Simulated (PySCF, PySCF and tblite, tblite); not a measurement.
**C7H7FO: conformers and averaged spectra**

Which conformers does C7H7FO (`COc1ccc(F)cc1`) populate, and what do their averaged NMR parameters look like?

Programs: PySCF 2.14.0 with density-fitted response routines of our own, and tblite 0.8.0. All values are computed, except where a source is named. Atoms count from 0 throughout.

## (1) The starting structure

16 atoms, charge 0, multiplicity 1; geometry from: MMFF94s geometry.

Bonds of the start (Å): C0–H10 1.10, C0–H11 1.10, C0–H9 1.09, C0–O1 1.41, C2–C3 1.40, C2–C8 1.40, C3–C4 1.40, C3–H12 1.08, C4–C5 1.39, C4–H13 1.09, C5–C7 1.38, C5–F6 1.35, C7–C8 1.40, C7–H14 1.08, C8–H15 1.09, O1–C2 1.38.

## (2) GFN2-xTB relaxation, conformer 1

The job: settings as JSON, then the geometry in Å.

```
{"job": {"xc": "GFN2-xTB", "basis": "xTB", "kind": "relax"}, "charge": 0, "multiplicity": 1}
C     -2.656300     0.494100     0.089500
O     -1.791300    -0.616700     0.061600
C     -0.436900    -0.358700     0.022200
C      0.137700     0.921300    -0.026300
C      1.528800     1.039800    -0.063000
C      2.322600    -0.097300    -0.088900
F      3.660400     0.034700    -0.140600
C      1.767700    -1.359000    -0.046100
C      0.377600    -1.493600     0.003400
H     -2.572000     1.089700    -0.820100
H     -3.692900     0.114300     0.130900
H     -2.505100     1.109100     0.983000
H     -0.462500     1.821500     0.003500
H      1.999500     2.020900    -0.101900
H      2.395600    -2.232700    -0.061400
H     -0.080600    -2.478500     0.042800
```

On the command line:

```sh
$ OMP_NUM_THREADS=1 python ens_run.py task.json out
```

The driver reads the study from task.json and runs its stages one after another.

The program printed:

```text
step      E/eV     max force
  0    -743.98216    0.875
  1    -744.00773    0.360
  2    -744.01594    0.268
  3    -744.02256    0.201
  4    -744.02502    0.155
  5    -744.02651    0.121
  6    -744.02770    0.089
  7    -744.02849    0.064
  8    -744.02888    0.053
  9    -744.02902    0.031
 10    -744.02902    0.031
 11    -744.02907    0.022
 12    -744.02914    0.013
 13    -744.02916    0.009
 14    -744.02917    0.007
 15    -744.02918    0.006
 16    -744.02918    0.007
 17    -744.02919    0.006
 18    -744.02920    0.006
 19    -744.02920    0.006
 20    -744.02921    0.005
 21    -744.02921    0.004
 22    -744.02921    0.004
 23    -744.02921    0.004
```

Gain 0.047 eV; displacement 0.02 Å root mean square.

## (3) DFT optimisation, start 1: PBE0-D3(BJ)/def2-SVP

The job: settings as JSON, then the geometry in Å.

```
{"job": {"kind": "geom", "xc": "PBE0", "basis": "def2-SVP", "d3": "d3bj", "grid": 1, "maxiter": 40}, "charge": 0, "multiplicity": 1}
C     -2.658268     0.499080     0.090656
O     -1.775316    -0.596815     0.070870
C     -0.437678    -0.355957     0.019827
C      0.185930     0.782988     0.519188
C      1.559589     0.926675     0.411782
C      2.298908    -0.068689    -0.193057
F      3.639628     0.075111    -0.297881
C      1.700656    -1.211817    -0.695845
C      0.333879    -1.350361    -0.586819
H     -2.563014     1.109133    -0.813394
H     -3.657923     0.069552     0.130567
H     -2.499501     1.127476     0.972938
H     -0.382382     1.566735     0.993427
H      2.053299     1.805516     0.795092
H      2.304404    -1.973587    -1.162311
H     -0.167169    -2.225929    -0.966665
```

The program printed:

```text
step      E/eV     max force
  0    -12114.38294   1.0455
  1    -12114.44094   0.2154
  2    -12114.45061   0.6313
  3    -12114.44219   0.3868
  4    -12114.46155   0.3504
  5    -12114.46501   0.3033
  6    -12114.47508   0.1530
  7    -12114.47695   0.2799
  8    -12114.47929   0.0901
  9    -12114.48032   0.0960
 10    -12114.48095   0.0307
 11    -12114.48092   0.0242
```

It took 2.4 min on 1 thread of Arm Neoverse V1, shared host; peak memory 0.62 GiB.

Gain 0.098 eV; displacement 0.26 Å root mean square.

## (4) Shieldings, conformer 1: WP04/pcSseg-1 in chloroform

The job: settings as JSON, then the geometry in Å.

```
{"job": {"xc": "WP04", "basis": "pcSseg-1", "solvent": "chloroform", "kind": "nmr", "pop": true}, "charge": 0, "multiplicity": 1}
C     -2.646848     0.483076     0.215413
O     -1.791074    -0.523065    -0.242762
C     -0.457957    -0.319317    -0.182929
C      0.142970     0.852244     0.289554
C      1.534885     0.963141     0.312559
C      2.315365    -0.091275    -0.133454
F      3.646754     0.014858    -0.107618
C      1.732810    -1.263401    -0.608315
C      0.349856    -1.373929    -0.631817
H     -2.537307     1.415582    -0.368399
H     -3.670544     0.105774     0.092296
H     -2.478631     0.713251     1.283657
H     -0.459555     1.689172     0.642918
H      2.019660     1.870338     0.677790
H      2.372331    -2.077597    -0.953924
H     -0.137674    -2.279743    -0.996594
```

The program printed:

```text
coarse grid: 14120 points
cycle   1  E = -455.5020648110  dE =  1.384e+00  |g| = 1.028e+00  |ddm| = 3.954e+00
cycle   2  E = -455.2772153984  dE =  2.248e-01  |g| = 1.530e+00  |ddm| = 2.067e+00
cycle   3  E = -455.6672775988  dE = -3.901e-01  |g| = 2.643e-01  |ddm| = 1.448e+00
cycle   4  E = -455.6820076054  dE = -1.473e-02  |g| = 6.120e-02  |ddm| = 2.463e-01
cycle   5  E = -455.6825811418  dE = -5.735e-04  |g| = 3.094e-02  |ddm| = 6.568e-02
cycle   6  E = -455.6828139790  dE = -2.328e-04  |g| = 6.293e-03  |ddm| = 3.291e-02
cycle   7  E = -455.6828223269  dE = -8.348e-06  |g| = 3.095e-03  |ddm| = 7.434e-03
final grid: 138872 points
cycle   8  E = -455.7838699233  dE = -5.848e-05  |g| = 1.295e-02  |ddm| = 6.009e-02
cycle   9  E = -455.7838104835  dE =  5.944e-05  |g| = 2.178e-02  |ddm| = 2.340e-02
cycle  10  E = -455.7839039450  dE = -9.346e-05  |g| = 1.925e-03  |ddm| = 1.581e-02
cycle  11  E = -455.7839047648  dE = -8.198e-07  |g| = 2.830e-04  |ddm| = 1.652e-03
cycle  12  E = -455.7839047751  dE = -1.032e-08  |g| = 1.773e-04  |ddm| = 3.559e-04
cycle  13  E = -455.7839047804  dE = -5.290e-09  |g| = 3.330e-05  |ddm| = 1.490e-04
cycle  14  E = -455.7839047806  dE = -1.946e-10  |g| = 1.476e-05  |ddm| = 3.708e-05
converged SCF energy = -455.7839047806

GIAO shielding tensors (ppm)
atom      isotropic    diamagn.    paramagn.     s11        s22        s33       span
  0 C      115.970     245.137    -129.168     88.929     95.756    163.224     74.295
  1 O      219.292     400.205    -180.913    124.374    258.859    274.643    150.269
  2 C       10.176     256.948    -246.773    -70.630     -1.312    102.469    173.099
  3 C       57.534     260.493    -202.959    -28.697     36.084    165.215    193.913
  4 C       50.827     257.073    -206.246    -35.638     33.821    154.297    189.935
  5 C        7.230     258.238    -251.008    -74.177     23.847     72.021    146.198
  6 F      310.651     482.034    -171.383    244.902    320.480    366.570    121.668
  7 C       50.190     256.820    -206.631    -35.675     32.588    153.656    189.331
  8 C       48.970     255.493    -206.523    -36.931     34.002    149.838    186.769
  9 H       27.944      29.636      -1.692     24.592     25.882     33.358      8.767
 10 H       27.613      26.947       0.665     23.443     26.235     33.160      9.717
 11 H       27.980      29.884      -1.904     24.658     25.915     33.367      8.709
 12 H       24.970      34.467      -9.498     20.616     24.757     29.537      8.921
 13 H       24.590      29.999      -5.409     21.040     25.067     27.662      6.622
 14 H       24.584      28.830      -4.246     21.067     25.256     27.428      6.362
 15 H       24.701      31.833      -7.132     20.798     24.916     28.389      7.591
```

Wall time 27 s (1 thread of Arm Neoverse V1, shared host); peak memory 1 GiB.

In short: HOMO -7.65 eV, LUMO -2.60 eV; dipole 3.05 D.

## (5) Single-point energy, conformer 1: PBE0/def2-SVPD in chloroform

The job, as its differences from that of step 4:

```diff
@@ -1,2 +1,2 @@
-{"job": {"xc": "WP04", "basis": "pcSseg-1", "solvent": "chloroform", "kind": "nmr", "pop": true}, "charge": 0, "multiplicity": 1}
+{"job": {"xc": "PBE0", "basis": "def2-SVPD", "solvent": "chloroform", "kind": "sp"}, "charge": 0, "multiplicity": 1}
 C     -2.646848     0.483076     0.215413
```

The program printed:

```text
coarse grid: 14120 points
cycle   1  E = -445.0823872505  dE =  1.477e+00  |g| = 5.748e-01  |ddm| = 9.546e+00
cycle   2  E = -445.0426324319  dE =  3.975e-02  |g| = 7.548e-01  |ddm| = 2.523e+00
cycle   3  E = -445.1443082890  dE = -1.017e-01  |g| = 1.033e-01  |ddm| = 1.141e+00
cycle   4  E = -445.1463159173  dE = -2.008e-03  |g| = 3.863e-02  |ddm| = 2.888e-01
cycle   5  E = -445.1466516932  dE = -3.358e-04  |g| = 1.001e-02  |ddm| = 1.045e-01
cycle   6  E = -445.1466744853  dE = -2.279e-05  |g| = 3.014e-03  |ddm| = 3.481e-02
cycle   7  E = -445.1466766811  dE = -2.196e-06  |g| = 7.875e-04  |ddm| = 9.352e-03
final grid: 138872 points
cycle   8  E = -445.2152777986  dE = -4.055e-05  |g| = 1.100e-02  |ddm| = 2.351e-01
cycle   9  E = -445.2152512413  dE =  2.656e-05  |g| = 1.637e-02  |ddm| = 5.246e-02
cycle  10  E = -445.2153027294  dE = -5.149e-05  |g| = 1.457e-03  |ddm| = 2.718e-02
cycle  11  E = -445.2153032203  dE = -4.908e-07  |g| = 2.188e-04  |ddm| = 3.164e-03
cycle  12  E = -445.2153032282  dE = -7.961e-09  |g| = 1.324e-04  |ddm| = 9.730e-04
cycle  13  E = -445.2153032323  dE = -4.112e-09  |g| = 3.061e-05  |ddm| = 3.649e-04
cycle  14  E = -445.2153032326  dE = -2.289e-10  |g| = 8.529e-06  |ddm| = 9.669e-05
converged SCF energy = -445.2153032326
```

It took 20 s on 1 thread of Arm Neoverse V1, shared host; peak memory 0.97 GiB.

Key values: HOMO -6.46 eV, LUMO -0.56 eV; dipole 2.84 D.

## (6) Couplings, conformer 1: B3LYP/pcJ-1+pcSseg-1

The job, as its differences from that of step 5:

```diff
@@ -1,2 +1,2 @@
-{"job": {"xc": "PBE0", "basis": "def2-SVPD", "solvent": "chloroform", "kind": "sp"}, "charge": 0, "multiplicity": 1}
+{"job": {"xc": "B3LYP", "basis": {"default": "pcSseg-1", "H": "pcJ-1", "F": "pcJ-1"}, "nuclei": ["H", "F", "P", "Si", "B"], "kind": "j"}, "charge": 0, "multiplicity": 1}
 C     -2.646848     0.483076     0.215413
```

The program printed:

```text
coarse grid: 14120 points
cycle   1  E = -445.8122816378  dE =  1.475e+00  |g| = 6.983e-01  |ddm| = 3.734e+00
cycle   2  E = -445.7257252373  dE =  8.656e-02  |g| = 1.005e+00  |ddm| = 1.551e+00
cycle   3  E = -445.8953515104  dE = -1.696e-01  |g| = 1.592e-01  |ddm| = 1.010e+00
cycle   4  E = -445.9004150490  dE = -5.064e-03  |g| = 5.379e-02  |ddm| = 1.791e-01
cycle   5  E = -445.9010059913  dE = -5.909e-04  |g| = 1.908e-02  |ddm| = 6.059e-02
cycle   6  E = -445.9010945076  dE = -8.852e-05  |g| = 5.344e-03  |ddm| = 2.227e-02
cycle   7  E = -445.9011012072  dE = -6.700e-06  |g| = 1.948e-03  |ddm| = 6.207e-03
final grid: 138872 points
cycle   8  E = -445.9844816164  dE = -7.625e-05  |g| = 8.276e-03  |ddm| = 3.856e-02
cycle   9  E = -445.9844632522  dE =  1.836e-05  |g| = 1.283e-02  |ddm| = 1.509e-02
cycle  10  E = -445.9844953962  dE = -3.214e-05  |g| = 1.245e-03  |ddm| = 1.052e-02
cycle  11  E = -445.9844957085  dE = -3.122e-07  |g| = 2.369e-04  |ddm| = 1.267e-03
cycle  12  E = -445.9844957183  dE = -9.782e-09  |g| = 1.207e-04  |ddm| = 2.741e-04
cycle  13  E = -445.9844957206  dE = -2.356e-09  |g| = 2.360e-05  |ddm| = 1.141e-04
cycle  14  E = -445.9844957207  dE = -8.959e-11  |g| = 6.060e-06  |ddm| = 2.398e-05
converged SCF energy = -445.9844957207

Indirect spin-spin couplings (Hz)
  i      j    bonds     total        FC       PSO       DSO        SD
  6 F    9 H    7      0.231     0.385     0.498    -0.615    -0.037
  6 F   10 H    7     -0.351    -0.071     0.588    -0.796    -0.072
  6 F   11 H    7      0.219     0.370     0.494    -0.608    -0.036
  6 F   12 H    4      3.406     3.957     0.891    -1.291    -0.150
  6 F   13 H    3      8.004    11.478    -2.552    -0.073    -0.850
  6 F   14 H    3      8.066    11.335    -2.371    -0.073    -0.825
  6 F   15 H    4      3.932     4.383     1.012    -1.339    -0.124
  9 H   10 H    2    -12.624   -12.389     2.204    -2.439         -
  9 H   11 H    2     -9.521    -9.374     2.087    -2.234         -
  9 H   14 H    6     -0.160     0.019     0.782    -0.961         -
  9 H   15 H    5     -0.292    -0.092     0.965    -1.164         -
 10 H   11 H    2    -12.752   -12.516     2.194    -2.429         -
 10 H   12 H    5     -0.293    -0.113     0.979    -1.159         -
 11 H   14 H    6     -0.161     0.017     0.774    -0.952         -
 11 H   15 H    5     -0.285    -0.087     0.947    -1.145         -
 12 H   13 H    3     10.057    10.228    -0.063    -0.109         -
 12 H   15 H    4      2.831     3.157     1.588    -1.914         -
 13 H   14 H    4      2.772     3.093     1.634    -1.955         -
 14 H   15 H    3     10.146    10.350     0.099    -0.303         -
```

Wall time 46 s (1 thread of Arm Neoverse V1, shared host); peak memory 1 GiB.

In short: HOMO -6.18 eV, LUMO -0.68 eV; dipole 2.42 D.

## (7) The ensemble: properties at WP04/pcSseg-1 in chloroform

The job: settings as JSON, then the geometry in Å.

```
{"job": {"study": "conf", "smiles": "COc1ccc(F)cc1", "search": {"seed": 5990, "n_embed": 90, "ff_keep": 14, "window": 3.0, "nmax": 8, "temps": [250, 273.15, 298.15, 323.15, 373.15], "t_ref": 298.15, "order": 0.0005, "geom": true}, "level": {"nmr": {"xc": "WP04", "basis": "pcSseg-1", "solvent": "chloroform"}, "sp": {"xc": "PBE0", "basis": "def2-SVPD", "solvent": "chloroform"}, "j": {"xc": "B3LYP", "basis": {"default": "pcSseg-1", "H": "pcJ-1", "F": "pcJ-1"}, "nuclei": ["H", "F", "P", "Si", "B"], "top": 4}}, "kind": "conf"}, "charge": 0, "multiplicity": 1}
C     -2.646848     0.483076     0.215413
O     -1.791074    -0.523065    -0.242762
C     -0.457957    -0.319317    -0.182929
C      0.142970     0.852244     0.289554
C      1.534885     0.963141     0.312559
C      2.315365    -0.091275    -0.133454
F      3.646754     0.014858    -0.107618
C      1.732810    -1.263401    -0.608315
C      0.349856    -1.373929    -0.631817
H     -2.537307     1.415582    -0.368399
H     -3.670544     0.105774     0.092296
H     -2.478631     0.713251     1.283657
H     -0.459555     1.689172     0.642918
H      2.019660     1.870338     0.677790
H      2.372331    -2.077597    -0.953924
H     -0.137674    -2.279743    -0.996594
```

The program printed:

```text
conformer  sym    E(xTB)   E(DFT)   G(298.15 K)  weight  dipole/D
    1     Cs      0.000    0.000    0.000   1.0000    2.840

mean shielding (ppm) by class
class atoms           250 K   273.15 K   298.15 K   323.15 K   373.15 K
  0 C  0            115.969    115.969    115.969    115.969    115.969
  1 O  1            219.292    219.292    219.292    219.292    219.292
  2 C  2             10.175     10.175     10.175     10.175     10.175
  3 C  3,8           53.252     53.252     53.252     53.252     53.252
  4 C  4,7           50.508     50.508     50.508     50.508     50.508
  5 C  5              7.231      7.231      7.231      7.231      7.231
  6 F  6            310.651    310.651    310.651    310.651    310.651
  7 H  9,10,11       27.846     27.846     27.846     27.846     27.846
  8 H  12,15         24.835     24.835     24.835     24.835     24.835
  9 H  13,14         24.587     24.587     24.587     24.587     24.587
```


The search (ETKDG and KDG, MMFF94s, GFN2-xTB) embedded 90 structures, kept 1 distinct ones after the force field and 1 after xTB; 1 was carried on (window 3.0 kcal/mol at the search's own energies). Energies: PBE0/def2-SVPD in chloroform with D3(BJ).

The conformers at 298 K:

| no. | group | mirror pair | ΔE xTB | ΔE DFT | ΔG | weight (%) | μ (D) | C0–O1–C2–C3 (°) | A, B, C (GHz) |
| --- | --- | --- | --- | --- | --- | --- | --- | --- | --- |
| 1 | Cs | no | 0.00 | 0.00 | 0.00 | 100.0 | 2.84 | -1 | 4.92, 0.97, 0.82 |

Energies in kcal/mol. ΔG holds xTB vibrations and rotation, symmetry numbers and mirror pairs.

Shifts against references run at the same level (¹H TMS 31.55, ¹⁷O H2O 324.9, ¹⁹F CFCl3 180.0, ¹³C TMS 173.1 ppm of shielding), by class of atoms, at 298 K:

| atoms | environment | average | measured |
| --- | --- | --- | --- |
| C5 | aromatic carbon bearing fluorine | 165.9 | – |
| C2 | aromatic carbon bearing oxygen | 162.9 | – |
| C4, C7 | aromatic CH | 122.6 | – |
| C3, C8 | aromatic CH | 119.9 | – |
| C0 | methyl carbon bonded to O | 57.1 | – |
| H13, H14 | hydrogen on an aromatic CH | 6.96 | – |
| H12, H15 | hydrogen on an aromatic CH | 6.71 | – |
| H9, H10, H11 | hydrogen on a methyl carbon bonded to O | 3.70 | – |
| O1 | ether oxygen | 105.6 | – |
| F6 | aryl fluorine | -130.7 | -124.9 |

Measured: G. Saielli, R. Bini, A. Bagno, Computational 19F NMR. 2. Organic compounds, RSC Adv. 2014, ESI (exp. from Berger-Braun-Kalinowski 1994 and Everett 1995).

Couplings (Hz, B3LYP/pcJ-1+pcSseg-1; one pair named for each class, the eight largest averages at most for each number of bonds), from conformers that hold 100 % of the weight:

| pair | bonds | average |
| --- | --- | --- |
| H9–H10 | 2 | -11.6 |
| H12–H13 | 3 | 10.1 |
| F6–H13 | 3 | 8.0 |
| F6–H12 | 4 | 3.7 |
| H12–H15 | 4 | 2.8 |
| H13–H14 | 4 | 2.8 |

Effective distances for nuclear Overhauser effects, ⟨r⁻⁶⟩^(−1/6) as a mean over all pairs of two classes, so longer than the nearest pair where a class holds remote atoms (Å): H9···H12 2.77; H12···H13 2.80.

## (8) Summary of results

```
                                         quantity                                                 value
                                       conformers  1; the first in weight is no. 1 (Cs), 100 % at 298 K
                          root-mean-square dipole                                                2.84 D
averaged ¹³C shifts (WP04/pcSseg-1 in chloroform)                  165.9, 162.9, 122.6, 119.9, 57.1 ppm
 averaged ¹H shifts (WP04/pcSseg-1 in chloroform)                                  6.96, 6.71, 3.70 ppm
averaged ¹⁹F shifts (WP04/pcSseg-1 in chloroform)                                            -130.7 ppm
```

The search found one conformer in the window, so the averages are its own values. Against 1 measured ¹⁹F shift the average misses by 5.8 ppm. Vibration is missing from the shifts, so part of that gap is not the functional's.
